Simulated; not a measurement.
# Rb2CoF6: a trial structure relaxed

Where does Rb2CoF6 go from the start given, structure listed in a database for this formula (I4/mmm, No. 139)?

Method: DFT PBE, scalar-relativistic, plane waves, PAW.

## 1. Starting point

Symmetry: I4/mmm, No. 139, tetragonal system. The conventional cell has a = 5.880 Å, b = 5.880 Å, c = 8.556 Å, α = 90.00°, β = 90.00°, γ = 90.00°. Rb (site symmetry -4m2) is surrounded by 12 F at 2.96 to 3.00 Å. Co (site symmetry 4/mmm) is surrounded by 6 F at 1.78 to 1.82 Å. F (site symmetry m2m) has 1 Co at 1.78 Å in its first shell of neighbours. Around F (site symmetry 4mm) lie 1 Co at 1.82 Å.

As a file:

```cif
data_structure
_symmetry_space_group_name_H-M 'P 1'
_symmetry_Int_Tables_number 1
_cell_length_a 5.9654
_cell_length_b 5.9654
_cell_length_c 5.9654
_cell_angle_alpha 120.947
_cell_angle_beta 120.947
_cell_angle_gamma 88.367
_cell_volume 147.90
loop_
_atom_site_label
_atom_site_type_symbol
_atom_site_fract_x
_atom_site_fract_y
_atom_site_fract_z
_atom_site_occupancy
Rb1 Rb 0.75000 0.25000 0.50000 1
Rb2 Rb 0.25000 0.75000 0.50000 1
Co1 Co 0.00000 0.00000 0.00000 1
F1 F 0.78615 0.21385 0.00000 1
F2 F 0.21385 0.21385 0.42771 1
F3 F 0.78615 0.78615 0.57229 1
F4 F 0.21385 0.78615 0.00000 1
F5 F 0.21277 0.21277 0.00000 1
F6 F 0.78723 0.78723 0.00000 1
```

This is candidate A: structure listed in a database for this formula (I4/mmm, No. 139).

## 2. Quick check of gap, pressure and forces (candidate A)

input.yaml reads:

```yaml
crystal:
  lattice:
    - [-2.9399019214, 2.9399019214, 4.2778938132]
    - [2.9399019214, -2.9399019214, 4.2778938132]
    - [2.9399019214, 2.9399019214, -4.2778938132]
  atoms:
    - { symbol: Rb, position: [0.75, 0.25, 0.5] }
    - { symbol: Rb, position: [0.25, 0.75, 0.5] }
    - { symbol: Co, position: [0.0, 0.0, 0.0], spin: 3.0 }
    - { symbol: F, position: [0.78614708, 0.21385292, 0.0] }
    - { symbol: F, position: [0.21385292, 0.21385292, 0.42770584] }
    - { symbol: F, position: [0.78614708, 0.78614708, 0.57229416] }
    - { symbol: F, position: [0.21385292, 0.78614708, 0.0] }
    - { symbol: F, position: [0.2127745, 0.2127745, 0.0] }
    - { symbol: F, position: [0.7872255, 0.7872255, 0.0] }
basis:
  ecutwfc: 420
kpoints:
  mp_grid: { grid: [4, 4, 4] }
hamiltonian:
  xc: pbe
scf:
  occupations: { method: gaussian, width: 0.1 }
  lower_state_search: "off"
output:
  forces: true
  stress: true
  eigenvalues: true
  populations: true
magnetization:
  spin_polarized: true
```

On the command line:

```console
> dft run input.yaml --threads 1 --pin off --max-ram 2560MiB --backend cpu --events-out ev --progress --plain --runs-dir out
```

The log of the run (excerpt; [...] marks lines left out):

```text
Warning: RAYON_NUM_THREADS=1 ignored (pool sized by the plan → 1); use --threads N
[...]
Pseudopotentials: kind: paw
Pseudopotential: Rb, paw, valence charge 9, recommended cutoff 420 eV (normal), Rb.paw
Pseudopotential: Co, paw, valence charge 17, recommended cutoff 420 eV (normal), Co.paw
Pseudopotential: F, paw, valence charge 7, recommended cutoff 420 eV (normal), F.paw
Functional definition: PBE
[...]
Crystal: 9 atoms, lattice volume = 147.896 Å³
Basis set: ecut = 420 eV, 2815 PW (Γ), exchange–correlation on 80×80×80 points (8 copies of the dense FFT grid, shifted against one another)
Bands: 49, of which v1, the nominal top of the filled ones, is band 39 counted from 1 (38 counted from 0)
Symmetry: 16 space group operations
[...]
  atom   7  F     -0.34866028     0.34866028    -0.00000000
  atom   8  F      0.00000000    -0.00000000     0.10323233
[...]
--- Stress (GPa, compression-positive) ---
        3.790610       0.000000      -0.000000
        0.000000       3.790610      -0.000000
        0.000000      -0.000000       2.265117
  P = ⅓ Tr σ = 3.2821 GPa (32.821 kbar)
--- Band table (eV; the first three rows and the last of 26) ---
[...]
--- Löwdin populations: 9 sites ---
  site symbol       q [e]    m [muB]
     0     Rb      8.1519     0.0011
     1     Rb      8.1519     0.0011
     2     Co     15.4837     0.7727
     3      F      7.4850     0.0510
     4      F      7.4850     0.0510
     5      F      7.4850     0.0510
     6      F      7.4850     0.0510
     7      F      7.5206     0.0073
     8      F      7.5206     0.0073
  spilling = 0.003004 (of n_electrons = 77.000000)
```

It took 19 s on 1 thread of Arm Neoverse V2, shared host; peak memory 0.48 GiB.

Site by site:

```csv
atom,moment in the atom's sphere (μB),Löwdin electrons
Rb1,0.00,8.15
Rb2,0.00,8.15
Co3,0.74,15.48
F4,0.04,7.48
F5,0.04,7.48
F6,0.04,7.48
F7,0.04,7.48
F8,0.00,7.52
F9,0.00,7.52
```

The Löwdin counts miss 0.23 of the 77 electrons, which the atomic orbitals do not span, so they are no charges.

Read-out: pressure 3.3 GPa, largest force 0.49 eV/Å, gap on this mesh none (metal). The gap decides the next run's mesh: 10×10×10 points.

(Part 1 of 3 ends here.)
